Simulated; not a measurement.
# LaCl: stress in a strained cell, part 2 of 2

LaCl is deformed so: zz strain of +1 %. What stress and forces result, by LAPW, PAW and all-electron datasets made for the crystal?

DFT PBEsol; a database cell (COD). «Crystal datasets» are all-electron PAW datasets made for this crystal.

## (5) All-electron PAW on datasets made for the crystal

Contents of input.yaml:

```yaml
crystal:
  lattice:
    - [2.0513009047, 1.1843191295, 9.2906567]
    - [-2.0513009047, 1.1843191295, 9.2906567]
    - [0.0, -2.368638259, 9.2906567]
  atoms:
    - { symbol: La, position: [0.22101, 0.22101, 0.22101] }
    - { symbol: La, position: [0.77899, 0.77899, 0.77899] }
    - { symbol: Cl, position: [0.3843, 0.3843, 0.3843] }
    - { symbol: Cl, position: [0.6157, 0.6157, 0.6157] }
kpoints:
  mp_grid: { grid: [8, 8, 8] }
scf:
  occupations: { method: fermi_dirac, width: 0.03 }
hamiltonian:
  xc: pbesol
  pseudopotentials: { kind: all_electron, datasets: crystal }
output:
  forces: true
  stress: true
  eigenvalues: true
  efg: { contact_densities: true }
```

The run is started by

```sh
> dft run input.yaml --threads 1 --pin off --max-ram 4096MiB --backend cpu --events-out ev --progress --plain --runs-dir out
```

The log of the run:

```text
basis.fft_grid_basis auto: the FFT boxes are laid along the combinations [[1, 0, -1], [0, 1, -1], [0, 0, 1]] of the cell's own vectors, 4.103, 4.103 and 9.588 Å long. The dense box has 24×24×50 points. Along the cell's own vectors, as sized, it would have 50×50×50, 4.34 times as many. Of the 12 symmetry operations that the crystal satisfies within crystal.symmetry.tolerance (time reversal apart; of a slab, those that keep its plane) the dense box along the cell's own vectors carries 12, and the one as laid loses 8 of those. basis.fft_grid_basis: typed keeps the cell's own vectors: state it where this run's energies or levels are differenced outside the engine with another run's, or held beside a run that keeps those vectors.
hamiltonian.pseudopotentials.datasets: crystal makes datasets for this crystal and solves the spheres of its atoms anew in each pass: cutoff 240.0 eV, the density's 960.0 eV; for an error of 0.50 meV an atom under PBE, 2.0 meV for the cell; an energy difference from a run of another recipe may be off by several times the error for the cell, under r2SCAN by more, where some 0.1 meV an atom stays at smaller errors; Cl in spheres of 1.376 Å, 7 of its electrons in bands; La in spheres of 1.376 Å, 11 of its electrons in bands
band count auto-derived: 43 (N_el = 36.0; filled up to band 18; 22 by the electrons, moments and atoms)
La: output.efg is read without spin–orbit coupling, which moves field gradients at and beside such atoms by some per cent and up to a factor of two; PAW files take it under magnetization.noncollinear and magnetization.spin_orbit
Engine: dft
Pseudopotentials: kind: all_electron
Pseudopotential: La, paw, valence charge 11, recommended cutoff 240 eV (normal), Koelling and Harmon's equation, gaussian nucleus
Pseudopotential: Cl, paw, valence charge 7, recommended cutoff 240 eV (normal), Koelling and Harmon's equation, gaussian nucleus
Functional definition: PBEsol
  exchange = pbesol_x
  correlation = pbesol_c
Crystal: 4 atoms, lattice volume = 135.424 Å³
Basis set: ecut = 240 eV, 1133 PW (Γ), FFT grids on a1−a3, a2−a3, a3, exchange–correlation on 48×48×100 points (8 copies of the dense FFT grid, shifted against one another)
Bands: 43, of which v1, the nominal top of the filled ones, is band 18 counted from 1 (17 counted from 0)
Symmetry: 12 space group operations
Space group: R-3m (ITA 166), of the structure as read, at distance tolerance 5.1e-5 Å
k-points: 65 of 512
Non-local potential: La, projectors of the file, l = 0: 2, l = 1: 2, l = 2: 1, l = 3: 2
Non-local potential: Cl, projectors of the file, l = 0: 1, l = 1: 1
PAW form: soft (Blöchl's): semilocal exchange-correlation on the pseudo side does not see the compensation charge
PAW one-centre angular grid: La, 590 points (default); XC on its mesh's 1849 points in the sphere
PAW one-centre angular grid: Cl, 110 points (default); XC on its mesh's 1981 points in the sphere
Initial density: superposition of atomic densities (neutral atoms: chi_scale 0, normalization atom)
Initial wavefunctions: pseudopotential atomic-orbital guess
Functional: x = pbesol(κ = 0.804, μ = 0.12345679012345678), c = pbesol(β = 0.046)
iter 1 solved again at ethr=4.76e-3 eV; its pass at ethr=1.00e-1 eV (dr2=1.71e0 eV) is discarded
SCF iter   1: F=—  HF=-487123.484369 eV  |F-HF|=—  |Δ(HF+E_count)|=         —  Δρ=1.92e-2  dr2=1.99e0  ethr=4.76e-3  ⟨swp⟩=3.9  Hψ=17298  notcnv=0
preconditioner: auto → LDOS  [metal: Δε(μ)=0.009 eV  Ē_g=12.490 eV  σ=0.030 eV  W_gap=0.08  n_scr=30 (ndim 8)  ℏωp=18.1 eV  f_vac=0.012  D(μ)=13.34/eV (n_scr^D=180)  β→1.0]
SCF iter   2: F=—  HF=-487123.257639 eV  |F-HF|=—  |Δ(HF+E_count)|=   2.27e-1  Δρ=1.71e-2  dr2=5.11e-1  ethr=4.76e-3  ⟨swp⟩=4.1  Hψ=6863  notcnv=0  defer=2
SCF iter   3: F=—  HF=-487123.110221 eV  |F-HF|=—  |Δ(HF+E_count)|=   1.47e-1  Δρ=5.54e-3  dr2=2.28e-1  ethr=1.42e-3  ⟨swp⟩=3.5  Hψ=7823  notcnv=0  defer=5
SCF iter   4: F=—  HF=-487123.084462 eV  |F-HF|=—  |Δ(HF+E_count)|=   2.58e-2  Δρ=2.80e-3  dr2=7.01e-2  ethr=6.32e-4  ⟨swp⟩=2.6  Hψ=5631  notcnv=0  defer=7
SCF iter   5: F=—  HF=-487123.077726 eV  |F-HF|=—  |Δ(HF+E_count)|=   6.74e-3  Δρ=1.92e-3  dr2=1.69e-2  ethr=1.95e-4  ⟨swp⟩=4.0  Hψ=6454  notcnv=0  defer=3
iter 6 solved again at ethr=4.26e-6 eV; its pass at ethr=4.70e-5 eV (dr2=1.53e-3 eV) is discarded
SCF iter   6: F=—  HF=-487123.074625 eV  |F-HF|=—  |Δ(HF+E_count)|=   3.10e-3  Δρ=7.06e-4  dr2=1.38e-3  ethr=4.26e-6  ⟨swp⟩=3.2  Hψ=12115  notcnv=0  defer=13
eigensolver tolerance schedule: the retry pair's looser diagonalisation over-reported the residual by 0.11 of it (diagonalisation noise at 0.12 of the residual, at the tolerance the schedule requests for it); recorded, not acted on — ethr = c·dr2/N_el stays at c = 1.0e-1
SCF iter   7: F=—  HF=-487123.074521 eV  |F-HF|=—  |Δ(HF+E_count)|=   1.04e-4  Δρ=4.70e-4  dr2=4.95e-4  ethr=3.84e-6  ⟨swp⟩=3.2  Hψ=4316  notcnv=0  defer=11
SCF iter   8: F=—  HF=-487123.074396 eV  |F-HF|=—  |Δ(HF+E_count)|=   1.25e-4  Δρ=7.56e-5  dr2=1.51e-5  ethr=1.37e-6  ⟨swp⟩=3.1  Hψ=4193  notcnv=0  defer=6
SCF iter   9: F=—  HF=-487123.074441 eV  |F-HF|=—  |Δ(HF+E_count)|=   4.51e-5  Δρ=3.11e-5  dr2=1.16e-6  ethr=4.20e-8  ⟨swp⟩=4.0  Hψ=5795  notcnv=0
SCF iter  10: F=-487123.074441 eV  HF=-487123.074441 eV  |F-HF|=3.62e-8  |Δ(HF+E_count)|=   2.09e-7  Δρ=7.92e-6  dr2=7.08e-8  ethr=3.23e-9  ⟨swp⟩=3.0  Hψ=4314  notcnv=0
SCF 1 converged in 10 iterations: F = -487123.074444 eV  dr2 = 7.08e-8
  Residual-converged pass: ⟨swp⟩=4.9  Hψ=6537  notcnv=0  max |occ|·‖R‖ = 6.6e-6 eV (tolerance 6.7e-6 eV)  dr2=6.98e-8  dr2_onsite=4.16e-8  max |Δocc| = 5.5e-9
SCF converged after 10 iterations
Free energy (F): -487123.074444 eV
Harris-Foulkes:  -487123.074444 eV  (|F-HF|=3.62e-8)
Internal energy: -487123.041486 eV  (E = F + TS)
E sigma→0 (E₀):  -487123.057965 eV
Entropy (-TS):   -0.032958 eV (-8.239 meV/atom)
Past the cutoff: the bands carry plane waves up to 1.75 times it, of which those up to 1.5 times it add -0.000148 eV an atom, each by itself; the spheres take 0.000070 eV an atom off the energy for waves past 1.75 times it
By the cutoff:   a pressure is off by up to 0.004 GPa (1.2 times the spheres' own share and the shells' term, over an atom's volume, and 0.004 GPa: a bound that held against runs at twice the plane waves)
Past the cutoffs: a stress includes 0.0005 GPa for waves and charges beyond them, in addition to the slope of what the spheres take
In the spheres:  the bands' charges fall short by 2.8e-7 e at most (sound up to 1e-3)
Fermi energy:    9.434433 eV
--- Per-component energies (eV) ---
  The terms above E_closure are by the made datasets' own strengths, without shells solved beside the bands.
--- Forces (eV/Å), atoms counted from 1 ---
  atom   1  La     0.00000000    -0.00000000    -0.06906183
  atom   2  La     0.00000000     0.00000000     0.06906183
  atom   3  Cl     0.00000000     0.00000000     0.20106624
  atom   4  Cl     0.00000000    -0.00000000    -0.20106624
  max |Σ_I F_I| component: 0.00e0 eV/Å
--- Stress (GPa, compression-positive) ---
       -2.081256       0.000000       0.000000
        0.000000      -2.081256      -0.000000
        0.000000      -0.000000      -1.392457
  P = ⅓ Tr σ = -1.8517 GPa (-18.517 kbar)
--- PAW observables at the nuclei: V_zz in 10²¹ V/m², potentials from the cell's mean, atoms counted from 1 ---
  atom   1  La V_zz =    -1.561321   η = 0.0000   by run symmetry: allowed
            electrostatic potential = -9869.000885 V   contact ρ = 2243581.094419 e/Å³
  atom   2  La V_zz =    -1.561321   η = 0.0000   by run symmetry: allowed
            electrostatic potential = -9869.000885 V   contact ρ = 2243581.094419 e/Å³
  atom   3  Cl V_zz =    -0.872401   η = 0.0000   by run symmetry: allowed
            electrostatic potential = -1774.955631 V   contact ρ = 24042.781015 e/Å³
  atom   4  Cl V_zz =    -0.872401   η = 0.0000   by run symmetry: allowed
            electrostatic potential = -1774.955631 V   contact ρ = 24042.781015 e/Å³
--- Band table (eV; the first three rows and the last of 65) ---
  k-point 0: bands = ["-23.8134", "-23.7463", "-8.3405", "-8.0020", "-7.2608", "-7.2608", "-7.1762", "-7.1762", "-6.5038", "-6.1352", "3.7863", "4.6517", "4.6517", "4.7171", "4.8174", "4.8174", "8.0737", "9.0341", "10.5503", "10.5624", "10.5624", "10.6630", "10.6630", "10.7352", "10.9166", "10.9166", "10.9338", "10.9338", "11.0108", "11.0263", "11.1254", "11.1384", "11.2290", "11.2290", "11.3704", "11.5780", "11.5780", "12.0868", "12.0868"]
  k-point 1: bands = ["-23.8042", "-23.7415", "-8.2921", "-8.0400", "-7.3642", "-7.2850", "-7.2692", "-7.1902", "-6.4088", "-6.1610", "3.8663", "4.5457", "4.6366", "4.6822", "4.7786", "4.8242", "8.3299", "9.0346", "10.0316", "10.5619", "10.6404", "10.6704", "10.6842", "10.7826", "10.8869", "10.8951", "10.9217", "10.9421", "10.9651", "10.9921", "11.0889", "11.1596", "11.1820", "11.3121", "11.4576", "11.7493", "11.8092", "12.1026", "12.2543"]
  k-point 2: bands = ["-23.7809", "-23.7307", "-8.2092", "-8.1301", "-7.6419", "-7.3407", "-7.2841", "-7.2256", "-6.3206", "-6.2277", "3.9215", "4.3563", "4.5398", "4.6044", "4.8227", "4.8593", "8.7469", "9.0835", "9.5464", "10.4597", "10.6065", "10.6918", "10.7138", "10.7231", "10.8408", "10.8658", "10.9174", "10.9405", "10.9813", "11.0485", "11.0621", "11.1190", "11.1721", "11.3517", "11.5104", "12.2149", "12.3666", "12.4305", "12.7364"]
  k-point 64: bands = ["-23.8134", "-23.7463", "-8.2709", "-8.0979", "-7.2607", "-7.2607", "-7.1764", "-7.1764", "-6.3699", "-6.2429", "3.8462", "4.6026", "4.6785", "4.6785", "4.7894", "4.7894", "8.3706", "8.9074", "10.5412", "10.5412", "10.5552", "10.6691", "10.6691", "10.7413", "10.8051", "10.9084", "10.9084", "10.9393", "10.9393", "11.1006", "11.1254", "11.1384", "11.2010", "11.2010", "11.3347", "11.6517", "11.6517", "12.0202", "12.0202"]
```

Wall time 48 s (1 thread of Arm Neoverse V2, shared host); peak memory 0.94 GiB.

In short: pressure -1.85 GPa; no gap; largest force 0.201 eV/Å; Vzz La1 -1.56 (η = 0.00), Cl3 -0.87 (η = 0.00) (10²¹ V/m²).

## (6) Stress and forces compared

Stress (GPa, compression positive):

```tsv
method	xx	yy	zz	yz	xz	xy
LAPW	-2.08	-2.08	-1.39	0.00	0.00	0.00
PAW	-2.10	-2.10	-1.41	0.00	0.00	0.00
crystal datasets	-2.08	-2.08	-1.39	0.00	0.00	0.00
```

Forces (eV/Å):

```tsv
atom	LAPW x	LAPW y	LAPW z	PAW x	PAW y	PAW z	crystal datasets x	crystal datasets y	crystal datasets z
La1	0.000	0.000	-0.069	0.000	0.000	-0.067	0.000	0.000	-0.069
La2	0.000	0.000	0.069	0.000	0.000	0.067	0.000	0.000	0.069
Cl3	0.000	0.000	0.201	0.000	0.000	0.204	0.000	0.000	0.201
Cl4	0.000	0.000	-0.201	0.000	0.000	-0.204	0.000	0.000	-0.201
```

| method | pressure (GPa) | largest force (eV/Å) | Vzz La1 (10²¹ V/m²) | Vzz Cl3 (10²¹ V/m²) | SCF cycles, by the record's count |
| --- | --- | --- | --- | --- | --- |
| LAPW | -1.85 | 0.201 | – | – | 11 |
| PAW | -1.87 | 0.204 | -1.53 | -0.88 | 9 |
| crystal datasets | -1.85 | 0.201 | -1.56 | -0.87 | 10 |

## (7) What came out

The summary covers parts 1 to 2.

| quantity | value |
| --- | --- |
| pressure | LAPW -1.85, PAW -1.87, crystal datasets -1.85 GPa |
| largest shear or deviatoric stress (LAPW) | 0.46 GPa |

What this shows: The largest part of the stress beyond the pressure is 0.46 GPa in size, in the zz component; the atoms are carried along and not relaxed. No run of the undeformed cell stands beside it, so pressure and stress hold what the given cell had before the change, as far as its symmetry allows. PAW: stress within 0.02 GPa of LAPW, forces within 3 meV/Å. Crystal datasets: stress within 0.01 GPa of LAPW, forces within 1 meV/Å. Spin-orbit coupling is left out, though the cell holds La; in elements this heavy it can shift bands and gaps by tenths of an eV.
